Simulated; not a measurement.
# AlNi: tests of the settings, part 2 of 2

The task, for AlNi: see how the mixing preconditioner moves the results, then see how the SCF method moves the results.

DFT PBEsol, scalar-relativistic, plane waves, PAW. The steps go on from the part before.

## (8) SCF method set to broyden

The input, input.yaml:

```yaml
crystal:
  lattice:
    - [1.938694, -1.95319015, 0.0]
    - [1.938694, 1.95319015, 0.0]
    - [0.0, 0.0, 3.0994300413]
  atoms:
    - { symbol: Al, position: [0.0, 0.0, 0.0] }
    - { symbol: Ni, position: [0.5, 0.5, 0.5] }
basis:
  ecutwfc: 420
kpoints:
  mp_grid: { grid: [16, 16, 14] }
hamiltonian:
  xc: pbesol
scf:
  occupations: { method: gaussian, width: 0.1 }
  mixing: { algorithm: broyden }
  max_iter: 120
  lower_state_search: "off"
  initial_density: { chi_scale: 0, normalization: atom }
output:
  forces: true
  stress: true
  eigenvalues: true
```

Started as:

```sh
$ dft run input.yaml --threads 1 --pin off --max-ram 2560MiB --backend cpu --events-out ev --progress --plain --runs-dir out
```

Output, cut to the lines that bear on the results:

```text
Warning: RAYON_NUM_THREADS=1 ignored (pool sized by the plan → 1); use --threads N
[...]
Pseudopotentials: kind: paw
Pseudopotential: Al, paw, valence charge 3, recommended cutoff 420 eV (normal), Al.paw
Pseudopotential: Ni, paw, valence charge 18, recommended cutoff 420 eV (normal), Ni.paw
Functional definition: PBEsol
[...]
Crystal: 2 atoms, lattice volume = 23.473 Å³
Basis set: ecut = 420 eV, 475 PW (Γ), exchange–correlation on 40×40×48 points (8 copies of the dense FFT grid, shifted against one another)
Bands: 15, of which v1, the nominal top of the filled ones, is band 11 counted from 1 (10 counted from 0)
Symmetry: 8 space group operations
Space group: Cmmm (ITA 65), of the structure as read, at distance tolerance 2.9e-5 Å
k-points: 584 of 3584
[...]
SCF iter   1: F=—  HF=-6331.243496 eV  |F-HF|=—  |Δ(HF+E_count)|=         —  Δρ=9.98e-2  dr2=2.23e0  ethr=3.10e-3  ⟨swp⟩=4.2  Hψ=39267  notcnv=0
[...]
SCF converged after 10 iterations
Stability not checked: this state was not tested for a lower state beside it, because the mixer in use, unlike msr1, does not test its closes by its own steps (another_mixer; see scf.mixing.algorithm and scf.lower_state_search)
Free energy (F): -6330.821968 eV
[...]
E sigma→0 (E₀):  -6330.819518 eV
Entropy (-TS):   -0.004900 eV (-2.450 meV/atom)
Fermi energy:    14.183589 eV
[...]
--- Forces (eV/Å), atoms counted from 1 ---
  atom   1  Al    -0.00000000     0.00000000     0.00000000
  atom   2  Ni     0.00000000    -0.00000000     0.00000000
[...]
--- Stress (GPa, compression-positive) ---
        3.345854      -0.000000      -0.000000
       -0.000000       1.785445       0.000000
       -0.000000       0.000000      -4.091725
  P = ⅓ Tr σ = 0.3465 GPa (3.465 kbar)
--- Band table (eV; the first three rows and the last of 584) ---
  k-point 0: bands = ["-88.8831", "-49.4527", "-49.4162", "-49.4120", "2.8660", "10.7308", "10.8723", "12.5150", "12.5349", "12.8290", "17.0830", "21.1863", "21.2299", "21.3304", "22.7965"]
[...]
```

It took 6.5 s on 1 thread of Intel Xeon 6975P-C (Granite Rapids), shared host; peak memory 0.47 GiB.

Result: -3165.4098 eV/atom at zero smearing, pressure 0.35 GPa and no gap on the mesh.

## (9) SCF method: msr1

input.yaml, as its differences from that of step 8:

```diff
@@ -16,3 +16,3 @@
   occupations: { method: gaussian, width: 0.1 }
-  mixing: { algorithm: broyden }
+  mixing: { algorithm: msr1 }
   max_iter: 120
```

Started as:

```sh
$ dft run input.yaml --threads 1 --pin off --max-ram 2560MiB --backend cpu --events-out ev --progress --plain --runs-dir out
```

Output, cut to the lines that bear on the results:

```text
Warning: RAYON_NUM_THREADS=1 ignored (pool sized by the plan → 1); use --threads N
[...]
[... 4 set-up lines as earlier in the session ...]
[...]
Crystal: 2 atoms, lattice volume = 23.473 Å³
Basis set: ecut = 420 eV, 475 PW (Γ), exchange–correlation on 40×40×48 points (8 copies of the dense FFT grid, shifted against one another)
Bands: 15, of which v1, the nominal top of the filled ones, is band 11 counted from 1 (10 counted from 0)
[... 2 set-up lines as earlier in the session ...]
k-points: 584 of 3584
[...]
SCF iter   1: F=—  HF=-6331.243474 eV  |F-HF|=—  |Δ(HF+E_count)|=         —  Δρ=9.98e-2  dr2=2.23e0  ethr=3.10e-3  ⟨swp⟩=4.2  Hψ=39267  notcnv=0
[...]
SCF iter   8: F=-6330.821968 eV  HF=-6330.821968 eV  |F-HF|=1.39e-9  |Δ(HF+E_count)|=  5.52e-10  Δρ=4.42e-6  dr2=2.06e-9  ethr=4.76e-10  ⟨swp⟩=6.4  Hψ=40816  notcnv=0
[...]
SCF converged after 8 iterations
Free energy (F): -6330.821968 eV
[...]
E sigma→0 (E₀):  -6330.819518 eV
Entropy (-TS):   -0.004900 eV (-2.450 meV/atom)
Fermi energy:    14.183550 eV
[...]
--- Forces (eV/Å), atoms counted from 1 ---
  atom   1  Al    -0.00000000     0.00000000     0.00000000
  atom   2  Ni    -0.00000000    -0.00000000     0.00000000
[...]
--- Stress (GPa, compression-positive) ---
        3.346493      -0.000000      -0.000000
       -0.000000       1.786105       0.000000
       -0.000000       0.000000      -4.091289
  P = ⅓ Tr σ = 0.3471 GPa (3.471 kbar)
--- Band table (eV; the first three rows and the last of 584) ---
  k-point 0: bands = ["-88.8832", "-49.4528", "-49.4163", "-49.4121", "2.8660", "10.7308", "10.8722", "12.5149", "12.5348", "12.8290", "17.0830", "21.1863", "21.2299", "21.3304", "22.7965"]
[...]
```

Wall time 5.9 s (1 thread of Intel Xeon 6975P-C (Granite Rapids), shared host); peak memory 0.46 GiB.

Read-out: -3165.4098 eV/atom at zero smearing, pressure 0.35 GPa and no gap on the mesh.

## (10) SCF method: direct-min

input.yaml, as its differences from that of step 9:

```diff
@@ -16,6 +16,3 @@
   occupations: { method: gaussian, width: 0.1 }
-  mixing: { algorithm: msr1 }
-  max_iter: 120
-  lower_state_search: "off"
-  initial_density: { chi_scale: 0, normalization: atom }
+  algorithm: direct_min
 output:
```

Started as:

```sh
$ dft run input.yaml --threads 1 --pin off --max-ram 2560MiB --backend cpu --events-out ev --progress --plain --runs-dir out
```

Output, cut to the lines that bear on the results:

```text
Warning: RAYON_NUM_THREADS=1 ignored (pool sized by the plan → 1); use --threads N
[...]
[... 4 set-up lines as earlier in the session ...]
[...]
Crystal: 2 atoms, lattice volume = 23.473 Å³
Basis set: ecut = 420 eV, 475 PW (Γ), exchange–correlation on 40×40×48 points (8 copies of the dense FFT grid, shifted against one another)
Bands: 15, of which v1, the nominal top of the filled ones, is band 11 counted from 1 (10 counted from 0)
[... 2 set-up lines as earlier in the session ...]
k-points: 584 of 3584
[...]
SCF iter   1: F=—  HF=-6330.828612 eV  |F-HF|=—  |Δ(HF+E_count)|=         —  Δρ=1.91e-2  dr2=4.93e-2  ethr=1.77e-3  ⟨swp⟩=7.3  Hψ=41501  notcnv=1
[...]
SCF converged after 5 iterations
Stability not checked: this state was not tested for a lower state beside it, because a direct minimisation reached the state, and no test of it is asked (direct_minimisation; see scf.lower_state_search)
Free energy (F): -6330.821968 eV
[...]
E sigma→0 (E₀):  -6330.819518 eV
Entropy (-TS):   -0.004900 eV (-2.450 meV/atom)
Fermi energy:    14.183593 eV
[...]
--- Forces (eV/Å), atoms counted from 1 ---
  atom   1  Al    -0.00000000     0.00000000     0.00000000
  atom   2  Ni    -0.00000000    -0.00000000     0.00000000
[...]
--- Stress (GPa, compression-positive) ---
        3.345857      -0.000000      -0.000000
       -0.000000       1.785447       0.000000
       -0.000000       0.000000      -4.091646
  P = ⅓ Tr σ = 0.3466 GPa (3.466 kbar)
--- Band table (eV; the first three rows and the last of 584) ---
  k-point 0: bands = ["-88.8831", "-49.4527", "-49.4162", "-49.4120", "2.8660", "10.7308", "10.8723", "12.5150", "12.5349", "12.8290", "17.0830", "21.1863", "21.2299", "21.3304", "22.7965"]
[...]
```

Wall time 17 s (1 thread of Intel Xeon 6975P-C (Granite Rapids), shared host); peak memory 0.77 GiB.

Result: -3165.4098 eV/atom at zero smearing, pressure 0.35 GPa and no gap on the mesh.

## (11) SCF method set to davidson

input.yaml, as its differences from that of step 10:

```diff
@@ -16,3 +16,3 @@
   occupations: { method: gaussian, width: 0.1 }
-  algorithm: direct_min
+  eigensolver: { kind: davidson }
 output:
```

Started as:

```sh
$ dft run input.yaml --threads 1 --pin off --max-ram 2560MiB --backend cpu --events-out ev --progress --plain --runs-dir out
```

Output, cut to the lines that bear on the results:

```text
Warning: RAYON_NUM_THREADS=1 ignored (pool sized by the plan → 1); use --threads N
[...]
[... 4 set-up lines as earlier in the session ...]
[...]
Crystal: 2 atoms, lattice volume = 23.473 Å³
Basis set: ecut = 420 eV, 475 PW (Γ), exchange–correlation on 40×40×48 points (8 copies of the dense FFT grid, shifted against one another)
Bands: 15, of which v1, the nominal top of the filled ones, is band 11 counted from 1 (10 counted from 0)
[... 2 set-up lines as earlier in the session ...]
k-points: 584 of 3584
[...]
SCF iter   1: F=—  HF=-6330.828587 eV  |F-HF|=—  |Δ(HF+E_count)|=         —  Δρ=1.91e-2  dr2=4.93e-2  ethr=1.77e-3  ⟨swp⟩=7.3  Hψ=41501  notcnv=1
[...]
the search or the solves at the SCF's close seem to have found levels that the self-consistency loop had missed (the run counts 5). By its estimate they hold under 1e-12 electrons; where the run keeps them, the occupations were computed again with them
[...]
SCF converged after 6 iterations
Free energy (F): -6330.821968 eV
[...]
E sigma→0 (E₀):  -6330.819518 eV
Entropy (-TS):   -0.004900 eV (-2.450 meV/atom)
Fermi energy:    14.183488 eV
[...]
--- Forces (eV/Å), atoms counted from 1 ---
  atom   1  Al    -0.00000000     0.00000000     0.00000000
  atom   2  Ni     0.00000000    -0.00000000     0.00000000
[...]
--- Stress (GPa, compression-positive) ---
        3.347505      -0.000000      -0.000000
       -0.000000       1.787154       0.000000
       -0.000000       0.000000      -4.090549
  P = ⅓ Tr σ = 0.3480 GPa (3.480 kbar)
--- Band table (eV; the first three rows and the last of 584) ---
  k-point 0: bands = ["-88.8833", "-49.4529", "-49.4164", "-49.4122", "2.8660", "10.7307", "10.8722", "12.5148", "12.5347", "12.8289", "17.0830", "21.1863", "21.2299", "21.3303", "22.7965"]
[...]
```

Run time: 7.8 s. Hardware: 1 thread of Intel Xeon 6975P-C (Granite Rapids), shared host; peak memory 0.43 GiB.

This run gives -3165.4098 eV/atom at zero smearing, pressure 0.35 GPa and no gap on the mesh.

## (12) What the SCF method changes

Broyden and MSR1 are mixers and start from plain atomic densities here; direct minimisation and the Davidson eigensolver start from the program's default start, so the two pairs are not like for like.

```
SCF method  converged  SCF cycles  energy above the lowest (meV/atom)  CPU time
   broyden        yes          10                                0.00     6.5 s
      msr1        yes           8                                0.00     5.9 s
direct-min        yes           5                                0.00      17 s
  davidson        yes           6                                0.00     7.8 s
```

Times: CPU seconds on a shared machine, a rough guide.

Residual dr2 (eV) at cycles 1, 3, 5 and 9:

```
SCF method        1        3        5        9
   broyden  2.2e+00  1.9e-01  7.1e-04  1.7e-07
      msr1  2.2e+00  1.4e-01  1.2e-04     done
direct-min  4.9e-02  3.4e-05  4.5e-09     done
  davidson  4.9e-02  1.4e-05  4.6e-07     done
```

## (13) What came out

This closing draws on all 2 parts.

| quantity | value |
| --- | --- |
| fewest cycles, mixing preconditioner | 8 with ldos |
| fewest cycles, SCF method | 5 with direct-min |

Cycles by mixing preconditioner: 8 for ldos, up to 9 for kerker, kerker-dos and resta. A difference of one cycle can be an accident of the threshold. The converged energies agree, as they must where the state is the same. Cycles by SCF method: 5 for direct-min, up to 10 for broyden. Cycles differ in cost: the least time, 5.9 s, goes to msr1, and the two pairs had different starts. The final runs have no spin polarisation, so a magnetic state may lie lower.
